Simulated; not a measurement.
# C₂H₈BClS: a spread of methods and bases

Aim: run C₂H₈BClS under a spread of inputs, and see what each costs and gives.

The runs use an electronic-structure code, Gaussian basis; the settings change from run to run.

## 1. The molecule

The geometry comes from an earlier relaxation with PBE0-D4 in a triple-zeta def2 set; it is a stationary point, not always the lowest conformer.

SMILES `C[B-](C)([SH2+])Cl`, 13 atoms, charge 0, spin multiplicity 1.

Atoms are counted from 1 here; the program's logs count them from 0.

Bond lengths: C1–B2 1.584 Å, C1–H6 1.092 Å, C1–H7 1.096 Å, C1–H8 1.095 Å, B2–C3 1.584 Å, B2–S4 2.198 Å, B2–Cl5 1.847 Å, C3–H9 1.096 Å, C3–H10 1.093 Å, C3–H11 1.095 Å, S4–H12 1.346 Å, S4–H13 1.343 Å. Angles: B2–C1–H6 113.7°, B2–C1–H7 107.9°, B2–C1–H8 112.7°, H6–C1–H7 106.8°, H6–C1–H8 108.6°, H7–C1–H8 106.7°, C1–B2–C3 120.0°, C1–B2–S4 102.3°, C1–B2–Cl5 114.2°, C3–B2–S4 105.2°, C3–B2–Cl5 114.0°, S4–B2–Cl5 97.0°, B2–C3–H9 107.9°, B2–C3–H10 113.9°, B2–C3–H11 112.7°, H9–C3–H10 106.6°, H9–C3–H11 106.7°, H10–C3–H11 108.6° and more.

As a file:

```mol
C2H8BClS
  3D, bonds by distance, orders not assigned

 13 12  0  0  0  0  0  0  0  0999 V2000
   -1.5182    0.0519   -0.5820 C   0  0
    0.0165    0.3596   -0.3399 B   0  0
    1.0864   -0.8006   -0.4732 C   0  0
    0.0485    0.9325    1.7823 S   0  0
    0.5797    1.9816   -1.0202 Cl  0  0
   -2.1765    0.8933   -0.3534 H   0  0
   -1.6533   -0.1757   -1.6454 H   0  0
   -1.8665   -0.8252   -0.0263 H   0  0
    1.1448   -1.0845   -1.5304 H   0  0
    2.0961   -0.5092   -0.1728 H   0  0
    0.8034   -1.7020    0.0799 H   0  0
    0.0833   -0.2600    2.4068 H   0  0
    1.3762    1.1035    1.8892 H   0  0
  1  2  8  0
  2  3  8  0
  2  4  8  0
  2  5  8  0
  1  6  8  0
  1  7  8  0
  1  8  8  0
  3  9  8  0
  3 10  8  0
  3 11  8  0
  4 12  8  0
  4 13  8  0
M  END
```

## 2. PBE/def2-TZVPP

Options: charge -1, multiplicity 2, a grid of angular degree 23, D3(BJ) dispersion, the search for lower states set to light.

File in.yaml:

```yaml
crystal:
  periodic: [false, false, false]
  atoms:
    - {symbol: C, position_ang: [-1.518213, 0.051908, -0.581974]}
    - {symbol: B, position_ang: [0.016540, 0.359639, -0.339860]}
    - {symbol: C, position_ang: [1.086420, -0.800632, -0.473230]}
    - {symbol: S, position_ang: [0.048530, 0.932484, 1.782338]}
    - {symbol: Cl, position_ang: [0.579708, 1.981620, -1.020197]}
    - {symbol: H, position_ang: [-2.176469, 0.893294, -0.353358]}
    - {symbol: H, position_ang: [-1.653310, -0.175731, -1.645361]}
    - {symbol: H, position_ang: [-1.866513, -0.825193, -0.026292]}
    - {symbol: H, position_ang: [1.144777, -1.084470, -1.530388]}
    - {symbol: H, position_ang: [2.096068, -0.509189, -0.172762]}
    - {symbol: H, position_ang: [0.803383, -1.702045, 0.079900]}
    - {symbol: H, position_ang: [0.083318, -0.259958, 2.406769]}
    - {symbol: H, position_ang: [1.376163, 1.103472, 1.889217]}
basis:
  gaussian: {orbitals: def2-TZVPP, final_grid: {core_spheres: 8, valence_spheres: 7, degree: 23}}
total_charge: -1
magnetization: {spin_polarized: true, initial_magnetization: 1}
hamiltonian: {xc: {name: PBE}, dispersion: d3bj}
scf: {lower_state_search: light}
output: {forces: true}
```

On the command line:

```sh
$ dft run in.yaml --threads 4 --pin off --events-out ev --progress --plain --max-ram 10444MiB
```

Log (excerpt; [...] marks lines left out):

```text
Functional definition: PBE
  name "PBE"
  cite "Perdew, Burke & Ernzerhof, Phys. Rev. Lett. 77, 3865 (1996) doi:10.1103/PhysRevLett.77.3865"
  parent pbe
[...]
1579 factors; their error is unknown
[...]
mean field -26226.88280369 eV, -963.8201658161 hartree, gradient 6.9e-6 eV, S^2 0.751223; 5 other end points of the search recorded, 0 dependent functions left out
[...]
reference -26226.88286643 eV, -963.8201681215 hartree; 30, 29 occupied and 259, 260 virtual orbitals, 1579 factors
Total energy: -26227.22516166 eV, -963.8327472394 hartree
Atom 0 at    -1.518213     0.051908    -0.581974 Å, force     0.075667    -0.015413    -0.274138 eV/Å
Atom 1 at     0.016540     0.359639    -0.339860 Å, force     0.124798    -0.218993     0.955313 eV/Å
Atom 2 at     1.086420    -0.800632    -0.473230 Å, force    -0.116322     0.046899    -0.407943 eV/Å
Atom 3 at     0.048530     0.932484     1.782338 Å, force    -2.726480     0.335185    -0.210837 eV/Å
Atom 4 at     0.579708     1.981620    -1.020197 Å, force     0.115017     0.428107    -0.348046 eV/Å
Atom 5 at    -2.176469     0.893294    -0.353358 Å, force    -0.161585     0.266083     0.200851 eV/Å
Atom 6 at    -1.653310    -0.175731    -1.645361 Å, force    -0.050915    -0.097891    -0.399329 eV/Å
Atom 7 at    -1.866513    -0.825193    -0.026292 Å, force    -0.046100    -0.167293     0.273983 eV/Å
Atom 8 at     1.144777    -1.084470    -1.530388 Å, force     0.042024    -0.139348    -0.297673 eV/Å
Atom 9 at     2.096068    -0.509189    -0.172762 Å, force     0.313305     0.186706     0.280561 eV/Å
Atom 10 at     0.803383    -1.702045     0.079900 Å, force    -0.112000    -0.224488     0.266560 eV/Å
Atom 11 at     0.083318    -0.259958     2.406769 Å, force    -0.283468    -0.909639     0.179925 eV/Å
Atom 12 at     1.376163     1.103472     1.889217 Å, force     2.826059     0.510086    -0.219226 eV/Å
Dipole moment:    -0.104686     0.069145    -0.107176 e Å
```

Wall time 6 s (4 threads of Intel Xeon Platinum 8488C, shared host); peak memory 0.65 GiB.

Largest force 2.880 eV/Å, ⟨S²⟩ 0.751.

## 3. BHLYP/6-31G

Set apart from the defaults: multiplicity 3, restricted open-shell orbitals, atoms shaken by 0.03 Å, finite nuclei, a point charge of 2.00 e beside it.

File in.yaml:

```yaml
crystal:
  periodic: [false, false, false]
  atoms:
    - {symbol: C, position_ang: [-1.563299, 0.032138, -0.582501]}
    - {symbol: B, position_ang: [0.018485, 0.427267, -0.334355]}
    - {symbol: C, position_ang: [1.088349, -0.771661, -0.473047]}
    - {symbol: S, position_ang: [0.095087, 0.891484, 1.842229]}
    - {symbol: Cl, position_ang: [0.579493, 1.941959, -0.964670]}
    - {symbol: H, position_ang: [-2.162448, 0.988696, -0.320964]}
    - {symbol: H, position_ang: [-1.654340, -0.173405, -1.646681]}
    - {symbol: H, position_ang: [-1.881610, -0.825077, 0.013051]}
    - {symbol: H, position_ang: [1.177577, -1.059098, -1.473048]}
    - {symbol: H, position_ang: [2.108185, -0.457637, -0.168684]}
    - {symbol: H, position_ang: [0.838506, -1.680871, 0.103529]}
    - {symbol: H, position_ang: [0.100751, -0.251941, 2.350599]}
    - {symbol: H, position_ang: [1.367752, 1.163872, 1.945051]}
basis:
  gaussian: {orbitals: 6-31G, nuclear_model: gaussian, point_charges: [{charge: 2.00, position_ang: [5.833, 0.862, -0.740]}]}
magnetization: {spin_polarized: false, initial_magnetization: 2}
hamiltonian: {xc: {name: BHLYP}}
```

Same command.

Log (excerpt; [...] marks lines left out):

```text
Functional definition: BHLYP
  name "BHLYP"
  cite "Becke, J. Chem. Phys. 98, 1372 (1993) doi:10.1063/1.464304"
  cite "Becke, Phys. Rev. A 38, 3098 (1988) doi:10.1103/PhysRevA.38.3098"
  cite "Lee, Yang & Parr, Phys. Rev. B 37, 785 (1988) doi:10.1103/PhysRevB.37.785"
[...]
916 factors; integrals over basis functions are off by at most 2.4e-4 eV
[...]
mean field -26227.62574561 eV, -963.8474684279 hartree, gradient 1.7e-5 eV, S^2 2.000000; 8 other end points of the search recorded, 0 dependent functions left out
reference -26227.62590557 eV, -963.8474743065 hartree; 30, 28 occupied and 39, 41 virtual orbitals, 916 factors
Total energy: -26227.62590557 eV, -963.8474743065 hartree
```

It took 3.8 s on 4 threads of Intel Xeon Platinum 8488C, shared host; peak memory 0.25 GiB.

## 4. B2GP-PLYP/6-31++G**

This run has atoms shaken by 0.08 Å, a grid of angular degree 47, a point charge of 1.00 e beside it, high accuracy.

File in.yaml:

```yaml
crystal:
  periodic: [false, false, false]
  atoms:
    - {symbol: C, position_ang: [-1.500843, 0.032643, -0.714802]}
    - {symbol: B, position_ang: [0.115368, 0.270090, -0.255260]}
    - {symbol: C, position_ang: [1.047911, -0.822486, -0.508373]}
    - {symbol: S, position_ang: [-0.009970, 0.906702, 1.726799]}
    - {symbol: Cl, position_ang: [0.744995, 2.059304, -1.053157]}
    - {symbol: H, position_ang: [-2.172419, 0.894127, -0.321168]}
    - {symbol: H, position_ang: [-1.676401, -0.179736, -1.540869]}
    - {symbol: H, position_ang: [-1.935275, -0.848702, -0.064812]}
    - {symbol: H, position_ang: [1.001072, -1.202771, -1.539049]}
    - {symbol: H, position_ang: [2.050589, -0.413846, -0.156763]}
    - {symbol: H, position_ang: [0.764494, -1.607763, 0.054753]}
    - {symbol: H, position_ang: [0.145767, -0.256165, 2.497414]}
    - {symbol: H, position_ang: [1.469564, 1.088214, 1.891724]}
basis:
  gaussian: {orbitals: "6-31++G**", final_grid: {core_spheres: 20, valence_spheres: 16, degree: 47}, point_charges: [{charge: 1.00, position_ang: [6.761, 0.097, 0.042]}]}
hamiltonian: {xc: {name: B2GP-PLYP}}
accuracy: high
output: {forces: true}
```

The command is unchanged.

Log (excerpt; [...] marks lines left out):

```text
Functional definition: B2GP-PLYP
  name "B2GP-PLYP"
  cite "Karton, Tarnopolsky, Lamère, Schatz & Martin, J. Phys. Chem. A 112, 12868 (2008) doi:10.1021/jp801805p"
  cite "Becke, Phys. Rev. A 38, 3098 (1988) doi:10.1103/PhysRevA.38.3098"
  cite "Lee, Yang & Parr, Phys. Rev. B 37, 785 (1988) doi:10.1103/PhysRevB.37.785"
[...]
3303 factors; integrals over basis functions are off by at most 4.1e-9 eV
[...]
mean field -26214.27447657 eV, -963.3568183406 hartree, gradient 4.1e-8 eV, S^2 0.000000; 0 other end points of the search recorded, 0 dependent functions left out
13 core orbitals not correlated: weight in the atoms' cores, before any rotation towards them, 1.000 or more for the frozen orbitals, at most 0.000 for the correlated occupied ones
reference -26214.27450220 eV, -963.3568192825 hartree; 16, 16 occupied and 122, 122 virtual orbitals, 3303 factors
[...]
Atom 3 at    -0.009970     0.906702     1.726799 Å, force     3.669910    -0.970558     0.933355 eV/Å
Atom 4 at     0.744995     2.059304    -1.053157 Å, force    -0.296488    -1.365655     0.844278 eV/Å
Atom 5 at    -2.172419     0.894127    -0.321168 Å, force     1.150858    -1.185751    -1.154723 eV/Å
Atom 6 at    -1.676401    -0.179736    -1.540869 Å, force    -2.601170    -3.184366   -14.302543 eV/Å
Atom 7 at    -1.935275    -0.848702    -0.064812 Å, force     0.953373     1.260967    -1.129624 eV/Å
Atom 8 at     1.001072    -1.202771    -1.539049 Å, force     0.483066     0.608882     0.176654 eV/Å
Atom 9 at     2.050589    -0.413846    -0.156763 Å, force    -0.598543    -1.195747    -0.899871 eV/Å
Atom 10 at     0.764494    -1.607763     0.054753 Å, force    -0.676561    -3.034440     2.277649 eV/Å
Atom 11 at     0.145767    -0.256165     2.497414 Å, force    -0.573289     0.960997    -0.840719 eV/Å
Atom 12 at     1.469564     1.088214     1.891724 Å, force    -2.938969     0.023922    -0.345516 eV/Å
Dipole moment:    -0.208593    -0.598536     1.049729 e Å
```

Wall time 15 s (4 threads of Intel Xeon Platinum 8488C, shared host); peak memory 0.84 GiB.

Largest force 18.152 eV/Å, dipole 5.89 D.

## 5. SVWN5/ANO-RCC-VTZP

Set apart from the defaults: charge +1, multiplicity 2, a point charge of 1.00 e beside it, high accuracy.

File in.yaml:

```yaml
crystal:
  periodic: [false, false, false]
  atoms:
    - {symbol: C, position_ang: [-1.518213, 0.051908, -0.581974]}
    - {symbol: B, position_ang: [0.016540, 0.359639, -0.339860]}
    - {symbol: C, position_ang: [1.086420, -0.800632, -0.473230]}
    - {symbol: S, position_ang: [0.048530, 0.932484, 1.782338]}
    - {symbol: Cl, position_ang: [0.579708, 1.981620, -1.020197]}
    - {symbol: H, position_ang: [-2.176469, 0.893294, -0.353358]}
    - {symbol: H, position_ang: [-1.653310, -0.175731, -1.645361]}
    - {symbol: H, position_ang: [-1.866513, -0.825193, -0.026292]}
    - {symbol: H, position_ang: [1.144777, -1.084470, -1.530388]}
    - {symbol: H, position_ang: [2.096068, -0.509189, -0.172762]}
    - {symbol: H, position_ang: [0.803383, -1.702045, 0.079900]}
    - {symbol: H, position_ang: [0.083318, -0.259958, 2.406769]}
    - {symbol: H, position_ang: [1.376163, 1.103472, 1.889217]}
basis:
  gaussian: {orbitals: ANO-RCC-VTZP, point_charges: [{charge: 1.00, position_ang: [5.366, -0.005, 0.515]}]}
total_charge: 1
magnetization: {spin_polarized: true, initial_magnetization: 1}
hamiltonian: {xc: {name: SVWN5}}
accuracy: high
output: {forces: true}
```

Same command.

Log (excerpt; [...] marks lines left out):

```text
Functional definition: SVWN5
  name "SVWN5"
  cite "Dirac, Proc. Camb. Phil. Soc. 26, 376 (1930) doi:10.1017/S0305004100016108"
  cite "Slater, Phys. Rev. 81, 385 (1951) doi:10.1103/PhysRev.81.385"
  cite "Vosko, Wilk & Nusair, Can. J. Phys. 58, 1200 (1980) doi:10.1139/p80-159"
[...]
5213 factors; integrals over basis functions are off by at most 3.8e-9 eV
[...]
mean field -26192.64371669 eV, -962.5619025768 hartree, gradient 2.5e-8 eV, S^2 0.750976; 6 other end points of the search recorded, 0 dependent functions left out
[...]
reference -26192.64372586 eV, -962.5619029137 hartree; 29, 28 occupied and 241, 242 virtual orbitals, 5213 factors
Total energy: -26192.64372586 eV, -962.5619029137 hartree
Relativity: scalar
Atom 0 at    -1.518213     0.051908    -0.581974 Å, force    -1.379226    -0.090212    -0.111836 eV/Å
[...]
Atom 3 at     0.048530     0.932484     1.782338 Å, force    -0.937320     0.663372    -0.338647 eV/Å
Atom 4 at     0.579708     1.981620    -1.020197 Å, force    -0.520068    -0.853806     0.276914 eV/Å
Atom 5 at    -2.176469     0.893294    -0.353358 Å, force     0.008030     0.332801     0.146956 eV/Å
Atom 6 at    -1.653310    -0.175731    -1.645361 Å, force     0.362132    -0.005986    -0.413147 eV/Å
Atom 7 at    -1.866513    -0.825193    -0.026292 Å, force     0.315089    -0.222190     0.325132 eV/Å
Atom 8 at     1.144777    -1.084470    -1.530388 Å, force     0.118421    -0.226435    -0.270130 eV/Å
Atom 9 at     2.096068    -0.509189    -0.172762 Å, force     0.196525     0.304788     0.091272 eV/Å
Atom 10 at     0.803383    -1.702045     0.079900 Å, force    -0.225881    -0.143796     0.103413 eV/Å
Atom 11 at     0.083318    -0.259958     2.406769 Å, force     0.008691    -0.507901     0.116765 eV/Å
Atom 12 at     1.376163     1.103472     1.889217 Å, force     0.394044     0.016914     0.041418 eV/Å
Dipole moment:    -0.410010    -0.330180     0.417018 e Å
```

Run time: 3.1 min. Hardware: 4 threads of Intel Xeon Platinum 8488C, shared host; peak memory 3.1 GiB.

Largest force 2.069 eV/Å, ⟨S²⟩ 0.751.

## 6. wB97/pcseg-2

Options: coordinates scaled by 1.05.

File in.yaml:

```yaml
crystal:
  periodic: [false, false, false]
  atoms:
    - {symbol: C, position_ang: [-1.594124, 0.054503, -0.611073]}
    - {symbol: B, position_ang: [0.017367, 0.377621, -0.356853]}
    - {symbol: C, position_ang: [1.140741, -0.840663, -0.496892]}
    - {symbol: S, position_ang: [0.050957, 0.979108, 1.871455]}
    - {symbol: Cl, position_ang: [0.608693, 2.080701, -1.071206]}
    - {symbol: H, position_ang: [-2.285293, 0.937959, -0.371025]}
    - {symbol: H, position_ang: [-1.735976, -0.184518, -1.727629]}
    - {symbol: H, position_ang: [-1.959838, -0.866453, -0.027607]}
    - {symbol: H, position_ang: [1.202016, -1.138693, -1.606908]}
    - {symbol: H, position_ang: [2.200872, -0.534648, -0.181400]}
    - {symbol: H, position_ang: [0.843552, -1.787147, 0.083895]}
    - {symbol: H, position_ang: [0.087484, -0.272956, 2.527107]}
    - {symbol: H, position_ang: [1.444971, 1.158646, 1.983678]}
basis:
  gaussian: {orbitals: pcseg-2}
hamiltonian: {xc: {name: wB97}}
output: {forces: true}
```

The command is unchanged.

Log (excerpt; [...] marks lines left out):

```text
Functional definition: wB97
  name "wB97"
  cite "Chai & Head-Gordon, J. Chem. Phys. 128, 084106 (2008) doi:10.1063/1.2834918"
  cite "Becke, J. Chem. Phys. 107, 8554 (1997) doi:10.1063/1.475007"
[...]
  # The coefficients of nought are those of the uniform gas.
[...]
      + integral(e_c_pw_opposite_spin*poly(b97_u_opposite, 1, cos1, cos2, cos3, cos4))
1434 factors; their error is unknown
449 factors; integrals over basis functions are off by at most 3.9e-5 eV
[...]
mean field -26241.29548552 eV, -964.3498221039 hartree, gradient 4.1e-5 eV, S^2 0.000000; 0 other end points of the search recorded, 0 dependent functions left out
[...]
reference -26241.29547147 eV, -964.3498215874 hartree; 29, 29 occupied and 241, 241 virtual orbitals, 1434 factors
Total energy: -26241.29547147 eV, -964.3498215874 hartree
[...]
Atom 3 at     0.050957     0.979108     1.871455 Å, force     1.740552    -1.375786     0.650087 eV/Å
Atom 4 at     0.608693     2.080701    -1.071206 Å, force    -0.466862    -1.376772     0.641806 eV/Å
Atom 5 at    -2.285293     0.937959    -0.371025 Å, force     1.028841    -1.256069    -0.326786 eV/Å
Atom 6 at    -1.735976    -0.184518    -1.727629 Å, force     0.239304     0.349665     1.598527 eV/Å
Atom 7 at    -1.959838    -0.866453    -0.027607 Å, force     0.568448     1.319386    -0.806503 eV/Å
Atom 8 at     1.202016    -1.138693    -1.606908 Å, force    -0.114063     0.457267     1.589752 eV/Å
Atom 9 at     2.200872    -0.534648    -0.181400 Å, force    -1.535956    -0.408337    -0.435817 eV/Å
Atom 10 at     0.843552    -1.787147     0.083895 Å, force     0.388760     1.380269    -0.804918 eV/Å
Atom 11 at     0.087484    -0.272956     2.527107 Å, force    -0.032852     1.529527    -0.836061 eV/Å
Atom 12 at     1.444971     1.158646     1.983678 Å, force    -1.702920    -0.220748    -0.149303 eV/Å
Dipole moment:     0.051034    -0.457474     0.785215 e Å
```

Wall time 5.5 s (4 threads of Intel Xeon Platinum 8488C, shared host); peak memory 0.6 GiB.

Largest force 2.312 eV/Å, dipole 4.37 D.

## 7. r2SCANh/def2-TZVPD

This run has coordinates scaled by 0.92, density fitting with def2-universal-jkfit, D3(BJ) with three-body dispersion.

File in.yaml:

```yaml
crystal:
  periodic: [false, false, false]
  atoms:
    - {symbol: C, position_ang: [-1.396756, 0.047755, -0.535416]}
    - {symbol: B, position_ang: [0.015217, 0.330868, -0.312671]}
    - {symbol: C, position_ang: [0.999507, -0.736581, -0.435372]}
    - {symbol: S, position_ang: [0.044648, 0.857885, 1.639751]}
    - {symbol: Cl, position_ang: [0.533331, 1.823091, -0.938581]}
    - {symbol: H, position_ang: [-2.002352, 0.821831, -0.325089]}
    - {symbol: H, position_ang: [-1.521046, -0.161673, -1.513732]}
    - {symbol: H, position_ang: [-1.717192, -0.759178, -0.024189]}
    - {symbol: H, position_ang: [1.053195, -0.997712, -1.407957]}
    - {symbol: H, position_ang: [1.928383, -0.468453, -0.158941]}
    - {symbol: H, position_ang: [0.739112, -1.565882, 0.073508]}
    - {symbol: H, position_ang: [0.076653, -0.239161, 2.214227]}
    - {symbol: H, position_ang: [1.266070, 1.015194, 1.738080]}
basis:
  gaussian: {orbitals: def2-TZVPD, fitting: {mean_field: def2-universal-jkfit}}
hamiltonian: {xc: {name: r2SCANh}, dispersion: d3bjatm}
```

The command is unchanged.

Log (excerpt; [...] marks lines left out):

```text
Functional definition: r2SCANh
  name "r2SCANh"
  cite "Bursch, Neugebauer, Ehlert & Grimme, J. Chem. Phys. 156, 134105 (2022) doi:10.1063/5.0086040"
  cite "Furness, Kaplan, Ning, Perdew & Sun, J. Phys. Chem. Lett. 11, 8208 (2020) doi:10.1021/acs.jpclett.0c02405"
  cite "Furness, Kaplan, Ning, Perdew & Sun, J. Phys. Chem. Lett. 11, 9248 (2020) doi:10.1021/acs.jpclett.0c03077"
  parent r2scan
[...]
625 factors; integrals over basis functions are off by at most 3.7e-1 eV
[...]
mean field -26236.44546022 eV, -964.1715869615 hartree, gradient 2.7e-5 eV, S^2 0.000000; 0 other end points of the search recorded, 0 dependent functions left out
reference -26236.44548415 eV, -964.1715878411 hartree; 29, 29 occupied and 246, 246 virtual orbitals, 625 factors
Total energy: -26236.55343037 eV, -964.1755547915 hartree
```

It took 3.5 s on 4 threads of Intel Xeon Platinum 8488C, shared host; peak memory 0.53 GiB.

(Part 1 of 2 ends here.)
